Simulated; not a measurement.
# CH5BOSSi: a spread of methods and bases

How do the results and run time of CH5BOSSi respond when the settings are drawn wide?

Computed with an electronic-structure code, Gaussian basis. Level: the settings change from run to run.

## (1) The relaxed structure

The geometry comes from an earlier relaxation with PBE0-D4 in a triple-zeta def2 set; it is a stationary point, not always the lowest conformer.

10 atoms, charge 0, spin multiplicity 1.

Atoms are counted from 1 here; the program's logs count them from 0.

Bond lengths: Si1–O2 1.661 Å, Si1–H6 1.481 Å, Si1–H7 1.484 Å, Si1–H8 1.481 Å, O2–B3 1.348 Å, B3–C4 1.571 Å, B3–H9 1.200 Å, C4–S5 1.614 Å, C4–H10 1.094 Å. Angles: O2–Si1–H6 107.7°, O2–Si1–H7 110.0°, O2–Si1–H8 107.7°, H6–Si1–H7 110.6°, H6–Si1–H8 110.2°, H7–Si1–H8 110.6°, Si1–O2–B3 132.1°, O2–B3–C4 118.1°, O2–B3–H9 121.4°, C4–B3–H9 120.5°, B3–C4–S5 122.2°, B3–C4–H10 118.9°, S5–C4–H10 118.9°.

## (2) B2GP-PLYP/def2-SVP

Options: multiplicity 3.

in.yaml

```yaml
crystal:
  periodic: [false, false, false]
  atoms:
    - {symbol: Si, position_ang: [-0.991187, -1.668976, 0.046587]}
    - {symbol: O, position_ang: [-0.181788, -0.296395, -0.422179]}
    - {symbol: B, position_ang: [0.430928, 0.676227, 0.282339]}
    - {symbol: C, position_ang: [1.106633, 1.851434, -0.510839]}
    - {symbol: S, position_ang: [1.856865, 3.071001, 0.233071]}
    - {symbol: H, position_ang: [-2.375859, -1.574359, -0.471223]}
    - {symbol: H, position_ang: [-0.994111, -1.777055, 1.526651]}
    - {symbol: H, position_ang: [-0.297564, -2.829440, -0.558881]}
    - {symbol: H, position_ang: [0.463282, 0.652619, 1.481685]}
    - {symbol: H, position_ang: [1.066003, 1.843843, -1.604313]}
basis:
  gaussian: {orbitals: def2-SVP}
magnetization: {spin_polarized: true, initial_magnetization: 2}
hamiltonian: {xc: {name: B2GP-PLYP}}
```

Launch:

```console
> dft run in.yaml --threads 4 --pin off --events-out ev --progress --plain --max-ram 10444MiB
```

What it wrote:

```text
Functional definition: B2GP-PLYP
  name "B2GP-PLYP"
  cite "Karton, Tarnopolsky, Lamère, Schatz & Martin, J. Phys. Chem. A 112, 12868 (2008) doi:10.1021/jp801805p"
  cite "Becke, Phys. Rev. A 38, 3098 (1988) doi:10.1103/PhysRevA.38.3098"
  cite "Lee, Yang & Parr, Phys. Rev. B 37, 785 (1988) doi:10.1103/PhysRevB.37.785"
  parameter a = 0.65
  parameter c = 0.36
  exchange = (1 - a)*b88_x + a*exact_x
  correlation = (1 - c)*lyp_c + c*(mp2_os + mp2_ss)
998 factors; integrals over basis functions are off by at most 1.4e-3 eV
mean field evaluation 1: about -22520.3486 eV, gradient 3.0e1 eV
mean field evaluation 2: about -22520.4074 eV, gradient 3.0e1 eV
mean field evaluation 4: about -22524.4418 eV, gradient 2.5e0 eV
mean field evaluation 8: about -22524.5497 eV, gradient 3.0e-1 eV
mean field evaluation 16: about -22524.5536 eV, gradient 1.4e-3 eV
mean field -22524.55361240 eV, -827.7620775649 hartree, gradient 2.8e-6 eV, S^2 2.010473; 0 other end points of the search recorded, 0 dependent functions left out
13 core orbitals not correlated: weight in the atoms' cores, before any rotation towards them, 1.000 or more for the frozen orbitals, at most 0.000 for the correlated occupied ones
reference -22524.55374368 eV, -827.7620823894 hartree; 15, 13 occupied and 75, 77 virtual orbitals, 998 factors
second order -18.68969261 eV of doubles, -0.00000000 eV of singles
Total energy: -22531.28203302 eV, -828.0093424620 hartree
```

It took 1.3 s on 4 threads of Intel Xeon 6975P-C, shared host; peak memory 0.29 GiB.

⟨S²⟩ 2.010.

## (3) B3LYP/cc-pVTZ

Set apart from the defaults: atoms shaken by 0.03 Å, a grid of angular degree 47, a point charge of 0.50 e beside it, D4 dispersion, high accuracy.

in.yaml

```yaml
crystal:
  periodic: [false, false, false]
  atoms:
    - {symbol: Si, position_ang: [-0.994574, -1.686532, 0.039598]}
    - {symbol: O, position_ang: [-0.208002, -0.278710, -0.420354]}
    - {symbol: B, position_ang: [0.411673, 0.683143, 0.272482]}
    - {symbol: C, position_ang: [1.119078, 1.905753, -0.557744]}
    - {symbol: S, position_ang: [1.858900, 3.061436, 0.269941]}
    - {symbol: H, position_ang: [-2.416392, -1.531138, -0.508137]}
    - {symbol: H, position_ang: [-1.000551, -1.802773, 1.546199]}
    - {symbol: H, position_ang: [-0.275617, -2.790487, -0.558970]}
    - {symbol: H, position_ang: [0.438141, 0.615894, 1.488832]}
    - {symbol: H, position_ang: [1.089279, 1.823582, -1.601425]}
basis:
  gaussian: {orbitals: cc-pVTZ, final_grid: {core_spheres: 20, valence_spheres: 16, degree: 47}, point_charges: [{charge: 0.50, position_ang: [5.485, -0.734, -0.114]}]}
hamiltonian: {xc: {name: B3LYP}, dispersion: d4}
accuracy: high
```

The command is unchanged.

What it wrote, shortened:

```text
Functional definition: B3LYP
  name "B3LYP"
  cite "Stephens, Devlin, Chabalowski & Frisch, J. Phys. Chem. 98, 11623 (1994) doi:10.1021/j100096a001"
  cite "Becke, Phys. Rev. A 38, 3098 (1988) doi:10.1103/PhysRevA.38.3098"
  cite "Lee, Yang & Parr, Phys. Rev. B 37, 785 (1988) doi:10.1103/PhysRevB.37.785"
  cite "Vosko, Wilk & Nusair, Can. J. Phys. 58, 1200 (1980) doi:10.1139/p80-159"
[...]
4017 factors; integrals over basis functions are off by at most 2.1e-8 eV
[...]
mean field -22559.27259570 eV, -829.0379766679 hartree, gradient 6.9e-8 eV, S^2 0.000000; 0 other end points of the search recorded, 0 dependent functions left out
reference -22559.27264335 eV, -829.0379784188 hartree; 27, 27 occupied and 201, 201 virtual orbitals, 4017 factors
Total energy: -22559.61468909 eV, -829.0505483679 hartree
```

Run time: 6 s. Hardware: 4 threads of Intel Xeon 6975P-C, shared host; peak memory 1.4 GiB.

## (4) B2PLYP/x2c-TZVPPall

Set apart from the defaults: finite nuclei, the search for lower states set to light.

in.yaml

```yaml
crystal:
  periodic: [false, false, false]
  atoms:
    - {symbol: Si, position_ang: [-0.991187, -1.668976, 0.046587]}
    - {symbol: O, position_ang: [-0.181788, -0.296395, -0.422179]}
    - {symbol: B, position_ang: [0.430928, 0.676227, 0.282339]}
    - {symbol: C, position_ang: [1.106633, 1.851434, -0.510839]}
    - {symbol: S, position_ang: [1.856865, 3.071001, 0.233071]}
    - {symbol: H, position_ang: [-2.375859, -1.574359, -0.471223]}
    - {symbol: H, position_ang: [-0.994111, -1.777055, 1.526651]}
    - {symbol: H, position_ang: [-0.297564, -2.829440, -0.558881]}
    - {symbol: H, position_ang: [0.463282, 0.652619, 1.481685]}
    - {symbol: H, position_ang: [1.066003, 1.843843, -1.604313]}
basis:
  gaussian: {orbitals: x2c-TZVPPall, nuclear_model: gaussian}
hamiltonian: {xc: {name: B2PLYP}}
scf: {lower_state_search: light}
```

Same command.

What it wrote, shortened:

```text
Functional definition: B2PLYP
  name "B2PLYP"
  cite "Grimme, J. Chem. Phys. 124, 034108 (2006) doi:10.1063/1.2148954"
  cite "Becke, Phys. Rev. A 38, 3098 (1988) doi:10.1103/PhysRevA.38.3098"
  cite "Lee, Yang & Parr, Phys. Rev. B 37, 785 (1988) doi:10.1103/PhysRevB.37.785"
[...]
1469 factors; integrals over basis functions are off by at most 1.1e-3 eV
[...]
mean field -22589.58849028 eV, -830.1520652449 hartree, gradient 3.4e-6 eV, S^2 0.000000; 0 other end points of the search recorded, 0 dependent functions left out
13 core orbitals not correlated: weight in the atoms' cores, before any rotation towards them, 1.000 or more for the frozen orbitals, at most 0.000 for the correlated occupied ones
reference -22589.58867973 eV, -830.1520722068 hartree; 14, 14 occupied and 220, 220 virtual orbitals, 1469 factors
second order -25.99711670 eV of doubles, -0.00000000 eV of singles
Total energy: -22596.60790124 eV, -830.4100238395 hartree
Relativity: scalar
```

It took 3.2 s on 4 threads of Intel Xeon 6975P-C, shared host; peak memory 0.63 GiB.

## (5) r2SCAN0/x2c-TZVPPall

Options: multiplicity 3, D3(BJ) with three-body dispersion.

Edit in.yaml of step 4 so:

```diff
@@ -14,4 +14,5 @@
 basis:
-  gaussian: {orbitals: x2c-TZVPPall, nuclear_model: gaussian}
-hamiltonian: {xc: {name: B2PLYP}}
-scf: {lower_state_search: light}
+  gaussian: {orbitals: x2c-TZVPPall}
+magnetization: {spin_polarized: true, initial_magnetization: 2}
+hamiltonian: {xc: {name: r2SCAN0}, dispersion: d3bjatm}
+output: {forces: true}
```

The command is unchanged.

What it wrote, shortened:

```text
Functional definition: r2SCAN0
  name "r2SCAN0"
  cite "Bursch, Neugebauer, Ehlert & Grimme, J. Chem. Phys. 156, 134105 (2022) doi:10.1063/5.0086040"
  cite "Furness, Kaplan, Ning, Perdew & Sun, J. Phys. Chem. Lett. 11, 8208 (2020) doi:10.1021/acs.jpclett.0c02405"
  cite "Furness, Kaplan, Ning, Perdew & Sun, J. Phys. Chem. Lett. 11, 9248 (2020) doi:10.1021/acs.jpclett.0c03077"
  parent r2scan
[...]
1405 factors; their error is unknown
[...]
mean field -22600.93982535 eV, -830.5692191142 hartree, gradient 7.5e-5 eV, S^2 2.013175; 0 other end points of the search recorded, 0 dependent functions left out
[...]
reference -22600.93983805 eV, -830.5692195812 hartree; 28, 26 occupied and 219, 221 virtual orbitals, 1405 factors
Total energy: -22601.01252556 eV, -830.5718907977 hartree
Relativity: scalar
Atom 0 at    -0.991187    -1.668976     0.046587 Å, force     0.245787     0.417860    -0.181615 eV/Å
Atom 1 at    -0.181788    -0.296395    -0.422179 Å, force    -0.370899    -0.627243     0.088411 eV/Å
Atom 2 at     0.430928     0.676227     0.282339 Å, force     0.509852     0.879921    -0.439611 eV/Å
Atom 3 at     1.106633     1.851434    -0.510839 Å, force    -1.121622    -1.865472    -0.281383 eV/Å
Atom 4 at     1.856865     3.071001     0.233071 Å, force     0.710865     1.156472     0.576636 eV/Å
Atom 5 at    -2.375859    -1.574359    -0.471223 Å, force     0.120642    -0.047165     0.067756 eV/Å
Atom 6 at    -0.994111    -1.777055     1.526651 Å, force    -0.010969    -0.008345    -0.139101 eV/Å
Atom 7 at    -0.297564    -2.829440    -0.558881 Å, force    -0.093653     0.082152     0.076994 eV/Å
Atom 8 at     0.463282     0.652619     1.481685 Å, force    -0.009412    -0.007614    -0.081043 eV/Å
Atom 9 at     1.066003     1.843843    -1.604313 Å, force     0.019410     0.019432     0.312954 eV/Å
Dipole moment:    -0.042194    -0.066743    -0.058544 e Å
```

It took 5.5 s on 4 threads of Intel Xeon 6975P-C, shared host; peak memory 0.93 GiB.

Largest force 2.195 eV/Å, dipole 0.47 D, ⟨S²⟩ 2.013.

## (6) MP2/6-31++G**

This run has the search for lower states set to off.

Edit in.yaml of step 5 so:

```diff
@@ -14,5 +14,6 @@
 basis:
-  gaussian: {orbitals: x2c-TZVPPall}
-magnetization: {spin_polarized: true, initial_magnetization: 2}
-hamiltonian: {xc: {name: r2SCAN0}, dispersion: d3bjatm}
+  gaussian: {orbitals: "6-31++G**"}
+hamiltonian: {xc: {name: HF}}
+correlation: {method: mp2}
+scf: {lower_state_search: off}
 output: {forces: true}
```

Launched as before.

What it wrote, shortened:

```text
Functional definition: HF
  name "HF"
  cite "Fock, Z. Phys. 61, 126 (1930) doi:10.1007/BF01340294"
  parent pbe
[...]
1166 factors; integrals over basis functions are off by at most 1.7e-3 eV
[...]
mean field -22498.97014819 eV, -826.8219025962 hartree, gradient 2.6e-6 eV, S^2 0.000000; 0 other end points of the search recorded, 0 dependent functions left out; unrestricted orbitals would lower it
13 core orbitals not correlated: weight in the atoms' cores, before any rotation towards them, 1.000 or more for the frozen orbitals, at most 0.000 for the correlated occupied ones
reference -22498.97014819 eV, -826.8219025962 hartree; 14, 14 occupied and 106, 106 virtual orbitals, 1166 factors
second order -16.70114804 eV of doubles, -0.00000000 eV of singles
[...]
Total energy: -22515.67129623 eV, -827.4356584662 hartree
[...]
Atom 1 at    -0.181788    -0.296395    -0.422179 Å, force     0.151993     0.286310    -0.537980 eV/Å
Atom 2 at     0.430928     0.676227     0.282339 Å, force     0.260435     0.400002     0.498061 eV/Å
Atom 3 at     1.106633     1.851434    -0.510839 Å, force    -0.353292    -0.562882    -0.538630 eV/Å
Atom 4 at     1.856865     3.071001     0.233071 Å, force     0.408703     0.664249     0.398201 eV/Å
Atom 5 at    -2.375859    -1.574359    -0.471223 Å, force     0.219315    -0.017146     0.094512 eV/Å
Atom 6 at    -0.994111    -1.777055     1.526651 Å, force     0.000506     0.016914    -0.229001 eV/Å
Atom 7 at    -0.297564    -2.829440    -0.558881 Å, force    -0.111138     0.182547     0.108605 eV/Å
Atom 8 at     0.463282     0.652619     1.481685 Å, force    -0.008940    -0.005899    -0.139908 eV/Å
Atom 9 at     1.066003     1.843843    -1.604313 Å, force    -0.000398    -0.006267     0.090881 eV/Å
Dipole moment:    -0.245599    -0.408513    -0.048738 e Å
Checks for a lower state left out: starts, cluster_reference, orbital_swaps, neighbouring_geometries, increment
```

It took 1.4 s on 4 threads of Intel Xeon 6975P-C, shared host; peak memory 0.46 GiB.

Largest force 1.142 eV/Å, dipole 2.30 D.

## (7) B3LYP/cc-pVDZ

Edit in.yaml of step 6 so:

```diff
@@ -14,6 +14,4 @@
 basis:
-  gaussian: {orbitals: "6-31++G**"}
-hamiltonian: {xc: {name: HF}}
-correlation: {method: mp2}
-scf: {lower_state_search: off}
+  gaussian: {orbitals: cc-pVDZ}
+hamiltonian: {xc: {name: B3LYP}}
 output: {forces: true}
```

The command is unchanged.

What it wrote, shortened:

```text
Functional definition: B3LYP
  name "B3LYP"
  cite "Stephens, Devlin, Chabalowski & Frisch, J. Phys. Chem. 98, 11623 (1994) doi:10.1021/j100096a001"
  cite "Becke, Phys. Rev. A 38, 3098 (1988) doi:10.1103/PhysRevA.38.3098"
  cite "Lee, Yang & Parr, Phys. Rev. B 37, 785 (1988) doi:10.1103/PhysRevB.37.785"
  cite "Vosko, Wilk & Nusair, Can. J. Phys. 58, 1200 (1980) doi:10.1139/p80-159"
[...]
981 factors; integrals over basis functions are off by at most 1.4e-3 eV
[...]
mean field -22557.01044502 eV, -828.9548441635 hartree, gradient 2.0e-5 eV, S^2 0.000000; 0 other end points of the search recorded, 0 dependent functions left out
[...]
reference -22557.01073244 eV, -828.9548547263 hartree; 27, 27 occupied and 76, 76 virtual orbitals, 981 factors
Total energy: -22557.01073244 eV, -828.9548547263 hartree
Atom 0 at    -0.991187    -1.668976     0.046587 Å, force    -0.631130    -1.070534     0.361511 eV/Å
Atom 1 at    -0.181788    -0.296395    -0.422179 Å, force     0.506575     0.877328    -0.578431 eV/Å
Atom 2 at     0.430928     0.676227     0.282339 Å, force     0.098579     0.158932     0.043475 eV/Å
Atom 3 at     1.106633     1.851434    -0.510839 Å, force    -0.345499    -0.570885    -0.168588 eV/Å
Atom 4 at     1.856865     3.071001     0.233071 Å, force     0.495155     0.806344     0.453946 eV/Å
Atom 5 at    -2.375859    -1.574359    -0.471223 Å, force    -0.175942     0.008459    -0.072286 eV/Å
Atom 6 at    -0.994111    -1.777055     1.526651 Å, force    -0.011594    -0.032256     0.187504 eV/Å
Atom 7 at    -0.297564    -2.829440    -0.558881 Å, force     0.084626    -0.148659    -0.083082 eV/Å
Atom 8 at     0.463282     0.652619     1.481685 Å, force     0.010353     0.004744     0.197059 eV/Å
Atom 9 at     1.066003     1.843843    -1.604313 Å, force    -0.031123    -0.033473    -0.341108 eV/Å
Dipole moment:    -0.253563    -0.419095    -0.091509 e Å
```

Wall time 0.85 s (4 threads of Intel Xeon 6975P-C, shared host).

Largest force 1.294 eV/Å, dipole 2.39 D.

## (8) r2SCAN0/def2-mTZVP

Options: finite nuclei, high accuracy.

Edit in.yaml of step 7 so:

```diff
@@ -14,4 +14,4 @@
 basis:
-  gaussian: {orbitals: cc-pVDZ}
-hamiltonian: {xc: {name: B3LYP}}
-output: {forces: true}
+  gaussian: {orbitals: def2-mTZVP, nuclear_model: gaussian}
+hamiltonian: {xc: {name: r2SCAN0}}
+accuracy: high
```

Launched as before.

What it wrote, shortened:

```text
Functional definition: r2SCAN0
  name "r2SCAN0"
  cite "Bursch, Neugebauer, Ehlert & Grimme, J. Chem. Phys. 156, 134105 (2022) doi:10.1063/5.0086040"
  cite "Furness, Kaplan, Ning, Perdew & Sun, J. Phys. Chem. Lett. 11, 8208 (2020) doi:10.1021/acs.jpclett.0c02405"
  cite "Furness, Kaplan, Ning, Perdew & Sun, J. Phys. Chem. Lett. 11, 9248 (2020) doi:10.1021/acs.jpclett.0c03077"
  parent r2scan
[...]
2465 factors; integrals over basis functions are off by at most 1.7e-8 eV
[...]
mean field -22552.91866038 eV, -828.8044738518 hartree, gradient 1.1e-8 eV, S^2 0.000000; 0 other end points of the search recorded, 0 dependent functions left out
reference -22552.91866119 eV, -828.8044738815 hartree; 27, 27 occupied and 94, 94 virtual orbitals, 2465 factors
Total energy: -22552.91866119 eV, -828.8044738815 hartree
```

Run time: 3.7 s. Hardware: 4 threads of Intel Xeon 6975P-C, shared host; peak memory 0.59 GiB.

## (9) LC-wPBE/def2-TZVPP

Edit in.yaml of step 8 so:

```diff
@@ -14,4 +14,3 @@
 basis:
-  gaussian: {orbitals: def2-mTZVP, nuclear_model: gaussian}
-hamiltonian: {xc: {name: r2SCAN0}}
-accuracy: high
+  gaussian: {orbitals: def2-TZVPP}
+hamiltonian: {xc: {name: LC-wPBE}}
```

Same command.

What it wrote, shortened:

```text
Functional definition: LC-wPBE
  name "LC-wPBE"
  cite "Vydrov & Scuseria, J. Chem. Phys. 125, 234109 (2006) doi:10.1063/1.2409292"
  cite "Heyd & Scuseria, J. Chem. Phys. 120, 7274 (2004) doi:10.1063/1.1668634"
  cite "Ernzerhof & Perdew, J. Chem. Phys. 109, 3313 (1998) doi:10.1063/1.476928"
  cite "Perdew, Burke & Ernzerhof, Phys. Rev. Lett. 77, 3865 (1996) doi:10.1103/PhysRevLett.77.3865"
  parent pbe
[...]
1367 factors; their error is unknown
442 factors; integrals over basis functions are off by at most 2.8e-5 eV
[...]
mean field -22549.67635537 eV, -828.6853213401 hartree, gradient 2.6e-5 eV, S^2 0.000000; 0 other end points of the search recorded, 0 dependent functions left out
reference -22549.67635537 eV, -828.6853213404 hartree; 27, 27 occupied and 220, 220 virtual orbitals, 1367 factors
Total energy: -22549.67635537 eV, -828.6853213404 hartree
```

Run time: 1.4 s. Hardware: 4 threads of Intel Xeon 6975P-C, shared host; peak memory 0.46 GiB.

## (10) wB97M-V/def2-TZVP

Edit in.yaml of step 9 so:

```diff
@@ -14,3 +14,3 @@
 basis:
-  gaussian: {orbitals: def2-TZVPP}
-hamiltonian: {xc: {name: LC-wPBE}}
+  gaussian: {orbitals: def2-TZVP}
+hamiltonian: {xc: {name: wB97M-V}}
```

Same command.

What it wrote, shortened:

```text
Functional definition: wB97M-V
  name "wB97M-V"
  cite "Mardirossian & Head-Gordon, J. Chem. Phys. 144, 214110 (2016) doi:10.1063/1.4952647"
  cite "Becke, J. Chem. Phys. 107, 8554 (1997) doi:10.1063/1.475007"
  cite "Vydrov & Van Voorhis, J. Chem. Phys. 133, 244103 (2010) doi:10.1063/1.3521275"
  # Of w^i u^j: cxij and so on, Table III.
[...]
  gx(w, u) = 1 - cx + cx01*u + cx10*w
  gss(w, u) = css00 + css04*u^4 + css10*w + css20*w^2 + css43*w^4*u^3
  gos(w, u) = cos00 + cos10*w + (cos20 + cos21*u)*w^2 + (cos60 + cos61*u)*w^6
[...]
      + integral(e_c_pw_mod_opposite_spin*gos(b97_w_opposite, b97_u_opposite)) + vv10(b, c)
1236 factors; their error is unknown
313 factors; integrals over basis functions are off by at most 1.6e-5 eV
[...]
mean field -22555.39214118 eV, -828.8953725946 hartree, gradient 7.2e-5 eV, S^2 0.000000; 0 other end points of the search recorded, 0 dependent functions left out
reference -22555.39219746 eV, -828.8953746628 hartree; 27, 27 occupied and 170, 170 virtual orbitals, 1236 factors
Total energy: -22555.39219746 eV, -828.8953746628 hartree
```

It took 3 s on 4 threads of Intel Xeon 6975P-C, shared host; peak memory 0.5 GiB.

## (11) The runs in one table

```csv
level,charge,multiplicity,geometry,functions,energy (eV),time
B2GP-PLYP/def2-SVP,0,3,relaxed,103,-22531.282,1.3 s
B3LYP/cc-pVTZ,0,1,"shaken, point charge",228,-22559.615,6 s
B2PLYP/x2c-TZVPPall,0,1,relaxed,247,-22596.608,3.2 s
r2SCAN0/x2c-TZVPPall,0,3,relaxed,247,-22601.013,5.5 s
MP2/6-31++G**,0,1,relaxed,133,-22515.671,1.4 s
B3LYP/cc-pVDZ,0,1,relaxed,103,-22557.011,0.85 s
r2SCAN0/def2-mTZVP,0,1,relaxed,121,-22552.919,3.7 s
LC-wPBE/def2-TZVPP,0,1,relaxed,247,-22549.676,1.4 s
wB97M-V/def2-TZVP,0,1,relaxed,197,-22555.392,3 s
```

## (12) Summary of results

| quantity | value |
| --- | --- |
| runs | 9 |
| quickest | B3LYP/cc-pVDZ, 0.85 s |
| slowest | B3LYP/cc-pVTZ, 6 s |
| spread of total energies, same state and geometry | 80.9 eV |
| dipole, same state and geometry | 2.30 to 2.39 D |

**Reading.** Run time spans a factor of 7, from B3LYP/cc-pVDZ to B3LYP/cc-pVTZ. The jobs differ in tasks and options as well as level. Total energies at one charge and spin differ by 81 eV between levels, so only differences within one level mean anything. Some of these runs are scalar-relativistic and others not, which shifts the totals of all-electron atoms past neon by several eV an atom and more; core potentials, where a basis has them, take the core out of the total altogether. At the PBE0-D4/def2-TZVP geometry and in the same state, the sound runs without point charges leave forces up to 1.29 eV/Å (B3LYP/cc-pVDZ).
